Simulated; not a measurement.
# C₃H₁₁B: a reaction path by the nudged elastic band

What path joins these two structures, and how high does it climb? Both ends were relaxed at PBE0-D4 in triple zeta.

Method: PBE0-D4/def2-SVP; program: unnamed code, Gaussian basis.

24 further runs of the same task are left out: 2 that didn't finish, 22 set aside as unsound or not needed.

## (1) The starting structure

The first end: 15 atoms, charge 0, spin multiplicity 1.

Atoms are counted from 1 here; the program's logs count them from 0.

Bond lengths: B1–H2 1.205 Å, B1–C3 1.559 Å, B1–C4 1.559 Å, C3–H7 1.100 Å, C3–H8 1.094 Å, C3–H9 1.092 Å, C4–H10 1.092 Å, C4–H11 1.094 Å, C4–H12 1.100 Å, H5–C6 1.090 Å, C6–H13 1.090 Å, C6–H14 1.090 Å, C6–H15 1.090 Å. Angles: H2–B1–C3 117.7°, H2–B1–C4 117.7°, C3–B1–C4 124.4°, B1–C3–H7 107.0°, B1–C3–H8 112.2°, B1–C3–H9 115.3°, H7–C3–H8 104.7°, H7–C3–H9 107.6°, H8–C3–H9 109.4°, B1–C4–H10 115.3°, B1–C4–H11 112.2°, B1–C4–H12 107.0°, H10–C4–H11 109.4°, H10–C4–H12 107.6°, H11–C4–H12 104.7°, H5–C6–H13 109.3°, H5–C6–H14 109.9°, H5–C6–H15 109.3° and more.

As a file:

```xyz
15

B     0.70010   -0.33084   -0.83949
H     1.45034    0.58276   -1.07443
C     1.15884   -1.39661    0.20111
C    -0.61761   -0.41827   -1.66723
H     0.05202    1.80072    0.89267
C    -0.77677    1.57490    1.56438
H     1.97810   -1.96626   -0.26287
H     1.60630   -0.94124    1.08986
H     0.39156   -2.11147    0.50600
H    -1.34100   -1.15725   -1.31606
H    -1.10923    0.55431   -1.76636
H    -0.33372   -0.69324   -2.69425
H    -1.58353    2.28696    1.39304
H    -1.14038    0.56468    1.37750
H    -0.43513    1.65105    2.59624
```

The second end:

| atom | x (Å) | y (Å) | z (Å) |
| --- | --- | --- | --- |
| B1 | -0.20970 | -0.22254 | 0.08270 |
| H2 | 1.95374 | 1.64992 | -0.99132 |
| C3 | 0.90946 | -1.24609 | 0.48940 |
| C4 | -0.84314 | -0.28042 | -1.35292 |
| H5 | 1.65528 | 2.09940 | -0.47515 |
| C6 | -0.81224 | 0.74535 | 1.16325 |
| H7 | 1.51808 | -1.60012 | -0.34612 |
| H8 | 1.56453 | -0.89287 | 1.28957 |
| H9 | 0.39665 | -2.13386 | 0.88968 |
| H10 | -1.68211 | -0.99085 | -1.30060 |
| H11 | -1.27326 | 0.66682 | -1.68734 |
| H12 | -0.17067 | -0.66418 | -2.12388 |
| H13 | -1.25996 | 1.65242 | 0.74980 |
| H14 | -1.63277 | 0.20050 | 1.65421 |
| H15 | -0.11398 | 1.01670 | 1.95882 |

## (2) The band at PBE0-D4/def2-SVP

File neb/in.yaml:

```yaml
crystal:
  periodic: [false, false, false]
  atoms:
    - {symbol: B, position_ang: [0.700104, -0.330841, -0.839490]}
    - {symbol: H, position_ang: [1.450341, 0.582762, -1.074427]}
    - {symbol: C, position_ang: [1.158845, -1.396614, 0.201115]}
    - {symbol: C, position_ang: [-0.617614, -0.418271, -1.667231]}
    - {symbol: H, position_ang: [0.052024, 1.800721, 0.892667]}
    - {symbol: C, position_ang: [-0.776768, 1.574896, 1.564376]}
    - {symbol: H, position_ang: [1.978098, -1.966263, -0.262874]}
    - {symbol: H, position_ang: [1.606302, -0.941244, 1.089855]}
    - {symbol: H, position_ang: [0.391557, -2.111467, 0.505998]}
    - {symbol: H, position_ang: [-1.341000, -1.157249, -1.316057]}
    - {symbol: H, position_ang: [-1.109230, 0.554313, -1.766360]}
    - {symbol: H, position_ang: [-0.333724, -0.693240, -2.694248]}
    - {symbol: H, position_ang: [-1.583525, 2.286964, 1.393040]}
    - {symbol: H, position_ang: [-1.140383, 0.564677, 1.377498]}
    - {symbol: H, position_ang: [-0.435126, 1.651054, 2.596235]}
basis:
  gaussian: {orbitals: def2-SVP}
hamiltonian: {xc: pbe0, dispersion: d4}
neb:
  images: 5
  climbing: true
  max_iterations: 40
  initial_path: idpp
  final_atoms:
    - {symbol: B, position_ang: [-0.209701, -0.222538, 0.082698]}
    - {symbol: H, position_ang: [1.953743, 1.649923, -0.991319]}
    - {symbol: C, position_ang: [0.909461, -1.246095, 0.489404]}
    - {symbol: C, position_ang: [-0.843140, -0.280419, -1.352918]}
    - {symbol: H, position_ang: [1.655282, 2.099402, -0.475155]}
    - {symbol: C, position_ang: [-0.812236, 0.745354, 1.163248]}
    - {symbol: H, position_ang: [1.518077, -1.600117, -0.346121]}
    - {symbol: H, position_ang: [1.564530, -0.892866, 1.289572]}
    - {symbol: H, position_ang: [0.396649, -2.133861, 0.889685]}
    - {symbol: H, position_ang: [-1.682114, -0.990850, -1.300603]}
    - {symbol: H, position_ang: [-1.273263, 0.666823, -1.687336]}
    - {symbol: H, position_ang: [-0.170673, -0.664177, -2.123884]}
    - {symbol: H, position_ang: [-1.259962, 1.652419, 0.749797]}
    - {symbol: H, position_ang: [-1.632772, 0.200505, 1.654211]}
    - {symbol: H, position_ang: [-0.113977, 1.016696, 1.958822]}
```

Run with:

```console
$ dft run in.yaml --threads 4 --pin off --events-out ev --progress --plain --max-ram 9574MiB
```

The program printed, shortened:

```text
Functional definition: PBE0
  name "PBE0"
  cite "Adamo & Barone, J. Chem. Phys. 110, 6158 (1999) doi:10.1063/1.478522"
  cite "Perdew, Burke & Ernzerhof, Phys. Rev. Lett. 77, 3865 (1996) doi:10.1103/PhysRevLett.77.3865"
  parent pbe
[...]
1260 factors; integrals over basis functions are off by at most 3.1e-4 eV
[...]
mean field -3958.77496138 eV, -145.4822964766 hartree, gradient 4.9e-5 eV, S^2 0.000000; 0 other end points of the search recorded, 0 dependent functions left out
[...]
reference -3958.77499136 eV, -145.4822975783 hartree; 17, 17 occupied and 94, 94 virtual orbitals, 1260 factors
[... from here to the last solve, the lines of the solves are left out (113 solves) ...]
WARN: NEB end point (image 0): max|allowed force component| = 2.811e-1 eV/Å (the criterion of neb.relax_end_points is 1.000e-2). That is over neb.f_tol: it is no minimum, so the barrier can be far off. Relax it first
WARN: NEB end point (image 6): max|allowed force component| = 3.750e-1 eV/Å (the criterion of neb.relax_end_points is 1.000e-2). That is over neb.f_tol: it is no minimum, so the barrier can be far off. Relax it first
NEB iter   1: max|band force component| = 3.098e0 eV/Å  barrier→ = 6.8017 eV  barrier← = 6.5687 eV  Δτ_max = 0.2000 Å  (175 SCF iters)
[...]
NEB iter   5: max|band force component| = 3.063e0 eV/Å  barrier→ = 2.2832 eV  barrier← = 2.0501 eV  Δτ_max = 0.1904 Å  (131 SCF iters)
[...]
NEB iter   9: max|band force component| = 5.908e-1 eV/Å  barrier→ = 1.1820 eV  barrier← = 0.9490 eV  Δτ_max = 0.1438 Å  (123 SCF iters)
[...]
NEB iter  16: max|band force component| = 3.699e-2 eV/Å  barrier→ = 1.0236 eV  barrier← = 0.7906 eV  CI = image 3  CI's point: of a kind that is not told: the force calls were inconclusive, a negative curvature could not be distinguished from the path's own, the only one lies far off the [...]
Total energy: -3957.92271405 eV, -145.4509769650 hartree
Atom 0 at     0.271651     0.085682    -0.213455 Å, force    -0.013547     0.018007     0.022218 eV/Å
Atom 1 at     1.137084     1.013381    -0.550314 Å, force     0.025102     0.012617    -0.017254 eV/Å
Atom 2 at     1.106695    -1.115737     0.428031 Å, force     0.000743     0.004686    -0.006585 eV/Å
Atom 3 at    -0.695990    -0.122304    -1.467502 Å, force     0.007968     0.000708     0.001130 eV/Å
Atom 4 at     0.448323     1.272392     0.240392 Å, force    -0.003437    -0.031431    -0.013026 eV/Å
Atom 5 at    -0.648602     0.883766     1.080065 Å, force    -0.006048    -0.009364     0.000671 eV/Å
Atom 6 at     1.751294    -1.601074    -0.322189 Å, force     0.001289     0.000843     0.002559 eV/Å
Atom 7 at     1.752025    -0.810032     1.267236 Å, force    -0.000554    -0.001001     0.002234 eV/Å
Atom 8 at     0.422547    -1.893091     0.810508 Å, force    -0.001215    -0.000197     0.000928 eV/Å
Atom 9 at    -1.501530    -0.832873    -1.212894 Å, force    -0.001113    -0.000249     0.001031 eV/Å
Atom 10 at    -1.179201     0.805174    -1.814583 Å, force    -0.002490     0.000071     0.000165 eV/Å
Atom 11 at    -0.153622    -0.551042    -2.325354 Å, force    -0.001625     0.002435    -0.000491 eV/Å
Atom 12 at    -1.279963     1.740411     0.800281 Å, force    -0.000948     0.000331    -0.000049 eV/Å
Atom 13 at    -1.311065     0.025323     1.259505 Å, force    -0.004141     0.002704     0.005482 eV/Å
Atom 14 at    -0.119745     1.100221     2.020371 Å, force     0.000016    -0.000161     0.000988 eV/Å
Dipole moment:    -0.057437     0.250397     0.185837 e Å
```

Wall time 4.1 min (4 threads of Arm Neoverse N1, shared host).

The last band:

```
image  path (Å)  energy (kcal/mol)  B1–C6 (Å)  H2–H5 (Å)  B1–H2 (Å)  H5–C6 (Å)
    0      0.00                0.0       3.40       2.70       1.21       1.09
    1      0.85                0.2       2.97       2.26       1.22       1.10
    2      1.71                5.2       2.41       1.73       1.22       1.12
    3      2.56               23.6       1.78       1.08       1.31       1.44
    4      3.34               10.6       1.60       0.78       1.81       2.12
    5      4.11                5.8       1.58       0.76       2.46       2.69
    6      4.88                5.4       1.57       0.75       3.06       3.26
```

The highest image, 3:

```
B     0.2717    0.0857   -0.2135
H     1.1371    1.0134   -0.5503
C     1.1067   -1.1157    0.4280
C    -0.6960   -0.1223   -1.4675
H     0.4483    1.2724    0.2404
C    -0.6486    0.8838    1.0801
H     1.7513   -1.6011   -0.3222
H     1.7520   -0.8100    1.2672
H     0.4225   -1.8931    0.8105
H    -1.5015   -0.8329   -1.2129
H    -1.1792    0.8052   -1.8146
H    -0.1536   -0.5510   -2.3254
H    -1.2800    1.7404    0.8003
H    -1.3111    0.0253    1.2595
H    -0.1197    1.1002    2.0204
```

## (3) Summary of results

```
                                                                       quantity                                                    value
                                                PBE0-D4/def2-SVP, 16 iterations  highest 23.6 kcal/mol (image 3), last end +5.4 kcal/mol
from earlier runs: barrier over the separately found saddle, CCSD(T)/def2-TZVPP                                            31.4 kcal/mol
```

**Reading.** The highest image lies 23.6 kcal/mol above the first end, and it climbed, so it estimates the saddle. The ends are not quite minima at this level (largest force component 0.38 eV/Å), so the heights are unreliable: relaxing the first end would lower it and raise the barrier above it. The highest image is 7.8 kcal/mol below the CCSD(T) barrier in triple zeta, which comes from separate runs on the saddle.
